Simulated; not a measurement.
# BaTiO3: which magnetic state does the SCF reach?

Wanted: the lowest electronic state of BaTiO3 in this cell. One SCF may end in a higher state, so several starts are tried. The cell (10 atoms) is BaTiO₃ in the deposited crystal structure (space group R3m, primitive cell doubled). Source: COD entry 9015236; the sample's temperature and pressure aren't taken into account.

Method: DFT PBE+U, PAW, plane waves, scalar-relativistic; U − J = 3 eV on Ti d.

## 1. The structure to begin with

The structure is trigonal, space group R3m (No. 160). Conventional cell: a = 5.655 Å, b = 5.655 Å, c = 6.954 Å, α = 90.00°, β = 90.00°, γ = 120.00°. Ba (site symmetry 3m) has 12 O at 2.79 to 2.89 Å in its first shell of neighbours. Ti (site symmetry 3m) has 6 O at 1.87 to 2.14 Å in its first shell of neighbours. 

As a file:

```
Ba Ti O
1.0
    -2.82727    1.63232   -4.63590
     2.82727   -1.63232   -2.31795
    -2.82727   -4.89697    0.00000
Ba Ti O
2 2 6
Direct
  0.00000 0.00000 0.00000
  0.50000 0.00000 0.50000
  0.98530 0.48530 0.50000
  0.48530 0.48530 0.00000
  0.76365 0.50880 0.74515
  0.26365 0.50880 0.24515
  0.50880 0.01850 0.00000
  0.00880 0.01850 0.50000
  0.76365 0.50880 0.25485
  0.26365 0.50880 0.75485
```

In tables a label like O10 counts atoms in the order of input.yaml; a structure file may count by element.

Planned first: parallel moments, plain SCF; opposed moments +-, plain SCF; no spin polarisation; spin on, no moments given (the program may seed its own), plain SCF. Further starts follow from what these give.

“Plain SCF” means no search for lower states. 

Moments by site are taken inside atomic spheres; the rest lies between them.

## 2. Parallel moments, plain SCF

input.yaml

```yaml
crystal:
  lattice:
    - [-2.82726746, 1.63232363, -4.63589559]
    - [2.82726746, -1.63232363, -2.3179478]
    - [-2.82726746, -4.89697089, 0.0]
  atoms:
    - { symbol: Ba, position: [0.0, 0.0, 0.0] }
    - { symbol: Ba, position: [0.5, 0.0, 0.5] }
    - { symbol: Ti, position: [0.9853, 0.4853, 0.5], spin: 1.0 }
    - { symbol: Ti, position: [0.4853, 0.4853, 0.0], spin: 1.0 }
    - { symbol: O, position: [0.76365, 0.5088, 0.74515] }
    - { symbol: O, position: [0.26365, 0.5088, 0.24515] }
    - { symbol: O, position: [0.5088, 0.0185, 0.0] }
    - { symbol: O, position: [0.0088, 0.0185, 0.5] }
    - { symbol: O, position: [0.76365, 0.5088, 0.25485] }
    - { symbol: O, position: [0.26365, 0.5088, 0.75485] }
magnetization:
  spin_polarized: true
hamiltonian:
  xc: pbe
  pseudopotentials: { kind: paw }
  hubbard: { sites: [{ species: Ti, l: d, u_eff: 3.0 }] }
basis:
  ecutwfc: 420
kpoints:
  mp_grid: { grid: [3, 5, 3] }
scf:
  occupations: { method: fermi_dirac, width: 0.02 }
  lower_state_search: "off"
output:
  forces: true
  stress: true
```

On the command line:

```sh
$ dft run input.yaml --threads 4 --pin off --max-ram 9216MiB --backend cpu --events-out ev --progress --plain --runs-dir out
```

Standard output (excerpt; [...] marks lines left out):

```text
Ba: projections on atomic orbitals take those of the free atom [Kr 4d10] 5s2 5p6 6s2, of charge +0.00 (hamiltonian.pseudopotentials.projection_atoms); the dataset's partial waves leave at most 9.7e-6 of an orbital's norm unspanned inside its sphere
Ti: projections on atomic orbitals take those of the free atom [Ne] 3s2 3p6 3d2 4s2, of charge +0.00 (hamiltonian.pseudopotentials.projection_atoms); the dataset's partial waves leave at most 4.1e-7 of an orbital's norm unspanned inside its sphere
O: projections on atomic orbitals take those of the free atom [He] 2s2 2p4, of charge +0.00 (hamiltonian.pseudopotentials.projection_atoms); the dataset's partial waves leave at most 1.9e-8 of an orbital's norm unspanned inside its sphere
[...]
Pseudopotentials: kind: paw
Pseudopotential: Ba, paw, valence charge 10, recommended cutoff 420 eV (normal), Ba.paw
Pseudopotential: Ti, paw, valence charge 12, recommended cutoff 420 eV (normal), Ti.paw
Pseudopotential: O, paw, valence charge 6, recommended cutoff 420 eV (normal), O.paw
Functional definition: PBE
[...]
Crystal: 10 atoms, lattice volume = 128.368 Å³
Basis set: ecut = 420 eV, 2497 PW (Γ), exchange–correlation on 80×54×80 points (8 copies of the dense FFT grid, shifted against one another)
Bands: 51, of which v1, the nominal top of the filled ones, is band 40 counted from 1 (39 counted from 0)
Symmetry: 4 space group operations
Space group: R3m (ITA 160), of the structure as read, at distance tolerance 5.0e-5 Å
[...]
spin-set hold released at iteration 7 (site moments contracting): the magnetisation degrees of freedom join the quasi-Newton model from the next iteration; the mixer history was flushed
[...]
SCF iter  16: F=-20313.870837 eV  HF=-20313.870837 eV  |F-HF|=2.91e-11  |Δ(HF+E_count)|=  3.86e-10  Δρ=1.12e-7 (↑1.12e-7 ↓7.82e-8)  dr2=3.71e-11  dr2_m=2.51e-12  M=0.000 μB ∫|m|=0.000 μB  ethr=1.00e-12  ⟨swp⟩=1.1  Hψ=4089  notcnv=0
WARN: the starting moments were not kept: the SCF closed with an absolute magnetisation of 1.6e-6 μB, where they sum to 2 μB in size (2 sites). That is at most 0.1 of that sum. Measured as dr2_m measures the in/out step, that magnetisation stands 2.9e-13 eV from none, at or under the [...]
SCF converged after 16 iterations
Magnetization: 0.0000 μB (40.0000 up, 40.0000 down)
Absolute magnetization: 0.0000 μB (∫|ρ↑−ρ↓|, with the PAW one-centre terms)
Spin contamination: 0.0000 ħ² per cell (⟨S²⟩ above its minimum at these occupations)
[...]
Free energy (F): -20313.870837 eV
[...]
E sigma→0 (E₀):  -20313.870837 eV
Fermi energy:    11.721916 eV
[...]
--- Forces (eV/Å), atoms counted from 1 ---
  atom   1  Ba    -0.00005029     0.00002904     0.12378995
  atom   2  Ba    -0.00005029     0.00002904     0.12378995
  atom   3  Ti     0.00380437    -0.00219646    -0.42957724
  atom   4  Ti     0.00380437    -0.00219646    -0.42957724
  atom   5  O     -0.00128860    -0.28067691     0.10235473
  atom   6  O     -0.00128860    -0.28067691     0.10235473
  atom   7  O     -0.24489462     0.14138998     0.10107742
  atom   8  O     -0.24489462     0.14138998     0.10107742
[...]
--- Stress (GPa, compression-positive) ---
        6.276779       0.013149       0.022329
        0.013149       6.291963      -0.012892
        0.022329      -0.012892       5.995364
  P = ⅓ Tr σ = 6.1880 GPa (61.880 kbar)
Occupation matrices written to <dir>
```

Run time: 20 s. Hardware: 4 threads of Arm Neoverse V1, shared host; peak memory 0.59 GiB.

End: non-magnetic, a gap of 2.73 eV on the k-mesh.

## 3. Opposed moments +-, plain SCF

Changes to input.yaml since step 2:

```diff
@@ -9,3 +9,3 @@
     - { symbol: Ti, position: [0.9853, 0.4853, 0.5], spin: 1.0 }
-    - { symbol: Ti, position: [0.4853, 0.4853, 0.0], spin: 1.0 }
+    - { symbol: Ti, position: [0.4853, 0.4853, 0.0], spin: -1.0 }
     - { symbol: O, position: [0.76365, 0.5088, 0.74515] }
```

On the command line:

```sh
$ dft run input.yaml --threads 4 --pin off --max-ram 9216MiB --backend cpu --events-out ev --progress --plain --runs-dir out
```

Standard output (excerpt; [...] marks lines left out):

```text
[... 16 lines as in an earlier run ...]
Symmetry: 2 space group operations
Space group: Pm (ITA 6), of the structure as read, at distance tolerance 5.0e-5 Å
Magnetic group: BNS 6.23 (UNI 30), of the structure as read, at distance tolerance 5.0e-5 Å
[... 9 lines as in an earlier run ...]
Starting moments: Σ|m| = 2 μB on 2 of 10 sites
Starting magnetic order: antiferromagnet; a translation exchanges its spin sublattices: spin-degenerate at every k-point
[... 2 lines as in an earlier run ...]
spin-down is spin-up translated by (0.5, 0, 0.5): one eigenproblem is solved per k-point and the antiferromagnetic symmetry of the starting moments is kept exactly by this SCF (crystal.symmetry.spin_inversion_symmetry: false solves both channels; [...]
SCF iter   1: F=—  HF=-20314.359749 eV  |F-HF|=—  |Δ(HF+E_count)|=         —  Δρ=4.04e-2 (↑4.04e-2 ↓4.04e-2)  dr2=5.23e0  dr2_m=1.02e0  M=0.000 μB ∫|m|=0.613 μB  β_m=0.30  ethr=3.10e-3  ⟨swp⟩=6.8  Hψ=3616  notcnv=0  defer=1
[...]
[... 1 line as in an earlier run ...]
[...]
spin-set hold released at iteration 7 (site moments contracting): the magnetisation degrees of freedom join the quasi-Newton model from the next iteration; the mixer history was flushed
[...]
SCF iter  16: F=-20313.870837 eV  HF=-20313.870837 eV  |F-HF|=4.73e-11  |Δ(HF+E_count)|=  5.42e-10  Δρ=1.25e-7 (↑1.25e-7 ↓1.25e-7)  dr2=5.72e-11  dr2_m=5.26e-12  M=0.000 μB ∫|m|=0.000 μB  ethr=1.00e-12  ⟨swp⟩=1.0  Hψ=2105  notcnv=0
WARN: the starting moments were not kept: the SCF closed with an absolute magnetisation of 2.5e-6 μB, where they sum to 2 μB in size (2 sites). That is at most 0.1 of that sum. Measured as dr2_m measures the in/out step, that magnetisation stands 6.5e-13 eV from none, at or under the [...]
SCF converged after 16 iterations
Magnetization: 0.0000 μB (40.0000 up, 40.0000 down)
Absolute magnetization: 0.0000 μB (∫|ρ↑−ρ↓|, with the PAW one-centre terms)
Spin contamination: 0.0000 ħ² per cell (⟨S²⟩ above its minimum at these occupations)
[...]
Free energy (F): -20313.870837 eV
[...]
E sigma→0 (E₀):  -20313.870837 eV
Fermi energy:    11.721916 eV
[... 34 lines left out: energy terms, forces, stress ...]
Occupation matrices written to <dir>
```

Wall time 11 s (4 threads of Arm Neoverse V1, shared host); peak memory 0.58 GiB.

The run ends in the same state as step 2 (non-magnetic); it took 16 iterations.

## 4. No spin polarisation

Changes to input.yaml since step 3:

```diff
@@ -8,4 +8,4 @@
     - { symbol: Ba, position: [0.5, 0.0, 0.5] }
-    - { symbol: Ti, position: [0.9853, 0.4853, 0.5], spin: 1.0 }
-    - { symbol: Ti, position: [0.4853, 0.4853, 0.0], spin: -1.0 }
+    - { symbol: Ti, position: [0.9853, 0.4853, 0.5] }
+    - { symbol: Ti, position: [0.4853, 0.4853, 0.0] }
     - { symbol: O, position: [0.76365, 0.5088, 0.74515] }
@@ -16,4 +16,2 @@
     - { symbol: O, position: [0.26365, 0.5088, 0.75485] }
-magnetization:
-  spin_polarized: true
 hamiltonian:
```

On the command line:

```sh
$ dft run input.yaml --threads 4 --pin off --max-ram 9216MiB --backend cpu --events-out ev --progress --plain --runs-dir out
```

Standard output (excerpt; [...] marks lines left out):

```text
[... 15 lines as in an earlier run ...]
Bands: 50, of which v1, the nominal top of the filled ones, is band 40 counted from 1 (39 counted from 0)
[... 10 lines as in an earlier run ...]
[...]
[... 2 lines as in an earlier run ...]
SCF iter   1: F=—  HF=-20314.924393 eV  |F-HF|=—  |Δ(HF+E_count)|=         —  Δρ=5.58e-2  dr2=5.38e0  ethr=3.10e-3  ⟨swp⟩=7.0  Hψ=3566  notcnv=0
[...]
SCF iter  10: F=-20313.870837 eV  HF=-20313.870837 eV  |F-HF|=7.86e-10  |Δ(HF+E_count)|=   2.44e-8  Δρ=1.33e-6  dr2=2.35e-9  ethr=1.25e-10  ⟨swp⟩=12.7  Hψ=3938  notcnv=0
[...]
SCF converged after 10 iterations
Free energy (F): -20313.870837 eV
[...]
E sigma→0 (E₀):  -20313.870837 eV
Fermi energy:    11.721913 eV
[... 34 lines left out: energy terms, forces, stress ...]
Occupation matrices written to <dir>
```

Run time: 5.4 s. Hardware: 4 threads of Arm Neoverse V1, shared host; peak memory 0.52 GiB.

This is the state of step 2 again (non-magnetic), after 10 iterations.

## 5. Spin on, no moments given (the program may seed its own), plain SCF

Changes to input.yaml since step 4:

```diff
@@ -30 +30,7 @@
   stress: true
+  write_density: true
+  write_potential: true
+  elf: true
+  volumetric_format: npy
+magnetization:
+  spin_polarized: true
```

On the command line:

```sh
$ dft run input.yaml --threads 4 --pin off --max-ram 9216MiB --backend cpu --events-out ev --progress --plain --runs-dir out
```

Standard output (excerpt; [...] marks lines left out):

```text
[... 3 lines as in an earlier run ...]
band count auto-derived: 52 (N_el = 80.0; filled up to band 40; 50 by the electrons, moments and atoms)
[... 12 lines as in an earlier run ...]
Bands: 52, of which v1, the nominal top of the filled ones, is band 40 counted from 1 (39 counted from 0)
[... 13 lines as in an earlier run ...]
SCF iter   1: F=—  HF=-20314.926115 eV  |F-HF|=—  |Δ(HF+E_count)|=         —  Δρ=2.79e-2 (↑2.79e-2 ↓2.79e-2)  dr2=5.38e0  dr2_m=0.00e0  M=0.000 μB ∫|m|=0.000 μB  β_m=0.30  ethr=3.10e-3  ⟨swp⟩=6.9  Hψ=3714  notcnv=0  defer=2
[...]
[... 1 line as in an earlier run ...]
[...]
SCF iter  12: F=-20313.870837 eV  HF=-20313.870837 eV  |F-HF|=5.71e-10  |Δ(HF+E_count)|=   1.20e-7  Δρ=1.44e-6 (↑1.44e-6 ↓1.44e-6)  dr2=1.31e-8  dr2_m=0.00e0  M=0.000 μB ∫|m|=0.000 μB  ethr=1.25e-10  ⟨swp⟩=17.6  Hψ=6183  notcnv=0
[...]
SCF converged after 12 iterations
Magnetization: 0.0000 μB (40.0000 up, 40.0000 down)
Absolute magnetization: 0.0000 μB (∫|ρ↑−ρ↓|)
Spin contamination: 0.0000 ħ² per cell (⟨S²⟩ above its minimum at these occupations)
Per-site moments (μB) at R_I (Å): [(0.0, 1.1491532596212717), (0.0, 1.1491532596212717), (0.0, 0.772705691949298), (0.0, 0.7727056919492985), (0.0, 0.772705691949298), (0.0, 0.7727056919492985), (0.0, 0.7727056923582186), (0.0, 0.7727056923582184), (0.0, 0.7727056919492981), (0.0, [...]
Free energy (F): -20313.870837 eV
[...]
E sigma→0 (E₀):  -20313.870837 eV
Fermi energy:    11.721876 eV
[... 39 lines left out: energy terms, forces, stress, bands ...]
Occupation matrices written to <dir>
```

Run time: 9.3 s. Hardware: 4 threads of Arm Neoverse V1, shared host; peak memory 0.59 GiB.

The run ends in the same state as step 2 (non-magnetic); it took 12 iterations.

## 6. Parallel moments scaled by 1.5, plain SCF

Changes to input.yaml since step 5:

```diff
@@ -8,4 +8,4 @@
     - { symbol: Ba, position: [0.5, 0.0, 0.5] }
-    - { symbol: Ti, position: [0.9853, 0.4853, 0.5] }
-    - { symbol: Ti, position: [0.4853, 0.4853, 0.0] }
+    - { symbol: Ti, position: [0.9853, 0.4853, 0.5], spin: 1.5 }
+    - { symbol: Ti, position: [0.4853, 0.4853, 0.0], spin: 1.5 }
     - { symbol: O, position: [0.76365, 0.5088, 0.74515] }
@@ -16,2 +16,4 @@
     - { symbol: O, position: [0.26365, 0.5088, 0.75485] }
+magnetization:
+  spin_polarized: true
 hamiltonian:
@@ -34,3 +36 @@
   volumetric_format: npy
-magnetization:
-  spin_polarized: true
```

On the command line:

```sh
$ dft run input.yaml --threads 4 --pin off --max-ram 9216MiB --backend cpu --events-out ev --progress --plain --runs-dir out
```

Standard output (excerpt; [...] marks lines left out):

```text
[... 28 lines as in an earlier run ...]
Starting moments: Σ|m| = 3 μB on 2 of 10 sites
[... 2 lines as in an earlier run ...]
SCF iter   1: F=—  HF=-20313.618947 eV  |F-HF|=—  |Δ(HF+E_count)|=         —  Δρ=6.46e-2 (↑6.46e-2 ↓3.75e-2)  dr2=5.07e0  dr2_m=2.41e0  M=0.000 μB ∫|m|=1.027 μB  β_m=0.30  ethr=3.10e-3  ⟨swp⟩=8.4  Hψ=7797  notcnv=0
[...]
[... 1 line as in an earlier run ...]
[...]
spin-set hold released at iteration 7 (site moments contracting): the magnetisation degrees of freedom join the quasi-Newton model from the next iteration; the mixer history was flushed
[...]
SCF iter  15: F=-20313.870837 eV  HF=-20313.870837 eV  |F-HF|=2.40e-9  |Δ(HF+E_count)|=   1.08e-9  Δρ=8.08e-7 (↑8.08e-7 ↓8.01e-7)  dr2=2.69e-9  dr2_m=2.70e-11  M=0.000 μB ∫|m|=0.000 μB  ethr=2.24e-12  ⟨swp⟩=5.0  Hψ=8924  notcnv=0
WARN: the starting moments were not kept: the SCF closed with an absolute magnetisation of 5.1e-6 μB, where they sum to 3 μB in size (2 sites). That is at most 0.1 of that sum. Measured as dr2_m measures the in/out step, that magnetisation stands 5.0e-12 eV from none, at or under the [...]
SCF converged after 15 iterations
Magnetization: 0.0000 μB (40.0000 up, 40.0000 down)
Absolute magnetization: 0.0000 μB (∫|ρ↑−ρ↓|, with the PAW one-centre terms)
Spin contamination: 0.0000 ħ² per cell (⟨S²⟩ above its minimum at these occupations)
[...]
Free energy (F): -20313.870837 eV
[...]
E sigma→0 (E₀):  -20313.870837 eV
Fermi energy:    11.721923 eV
[... 39 lines left out: energy terms, forces, stress, bands ...]
Occupation matrices written to <dir>
```

It took 21 s on 4 threads of Arm Neoverse V1, shared host; peak memory 0.59 GiB.

This is the state of step 2 again (non-magnetic), after 15 iterations.

## 7. All ends together

| step | iterations | state | moments of Ti3 Ti4 (μB) | total (μB) | gap (eV) | pressure (GPa) | above lowest (meV/atom) |
| --- | --- | --- | --- | --- | --- | --- | --- |
| 2 | 16 | 1 | 0.00 0.00 | 0.00 | 2.73 | 6.2 | 0.0 |
| 3 | 16 | 1 | 0.00 0.00 | 0.00 | 2.73 | 6.2 | 0.0 |
| 4 | 10 | 1 | 0.00 0.00 | 0.00 | 2.73 | 6.2 | 0.0 |
| 5 | 12 | 1 | 0.00 0.00 | 0.00 | 2.73 | 6.2 | 0.0 |
| 6 | 15 | 1 | 0.00 0.00 | 0.00 | 2.73 | 6.2 | 0.0 |

States are numbered from the lowest. Starts by step: 2 parallel moments, plain SCF; 3 opposed moments +-, plain SCF; 4 no spin polarisation; 5 spin on, no moments given (the program may seed its own), plain SCF; 6 parallel moments scaled by 1.5, plain SCF.

The 5 runs of this session took 67 s in all, from 5.4 s to 21 s each.

Decimal logarithm of the largest residual (eV) by iteration, counted through all cycles of a run:

| iteration | step 2 | step 3 | step 4 | step 5 | step 6 |
| --- | --- | --- | --- | --- | --- |
| 1 | 0.7 | 0.7 | 0.7 | 0.7 | 0.7 |
| 2 | 0.3 | 0.3 | 0.0 | 0.3 | 0.3 |
| 3 | -0.5 | -0.5 | -0.4 | -0.7 | -0.2 |
| 4 | -0.8 | -0.8 | -1.4 | -0.6 | -0.4 |
| 5 | -0.9 | -0.9 | -2.6 | -1.0 | -0.7 |
| 6 | -1.3 | -1.2 | -4.1 | -1.4 | -0.9 |
| 8 | -1.7 | -1.7 | -5.6 | -3.4 | -1.3 |
| 9 | -2.0 | -1.9 | -6.9 | -4.9 | -1.8 |
| 11 | -4.8 | -4.8 | - | -6.7 | -4.4 |
| 12 | -6.0 | -6.0 | - | -7.9 | -5.6 |
| 13 | -7.2 | -7.0 | - | - | -7.4 |
| 15 | -9.7 | -9.4 | - | - | -8.6 |
| 16 | -10.4 | -10.2 | - | - | - |

## 8. Summary of results

| quantity | value |
| --- | --- |
| distinct states | 1 from 5 converged runs |
| lowest state | non-magnetic |
| total moment | 0.00 μB per cell |
| gap on the k-mesh | 2.73 eV |
| pressure | 6.2 GPa |
| largest force | 0.430 eV/Å |

In words: Distinct end states: 1, from 5 converged runs. Spin polarisation gains nothing here: every starting moment dies out; orders that need a larger cell weren't tried. A lower state than any found can't be excluded.
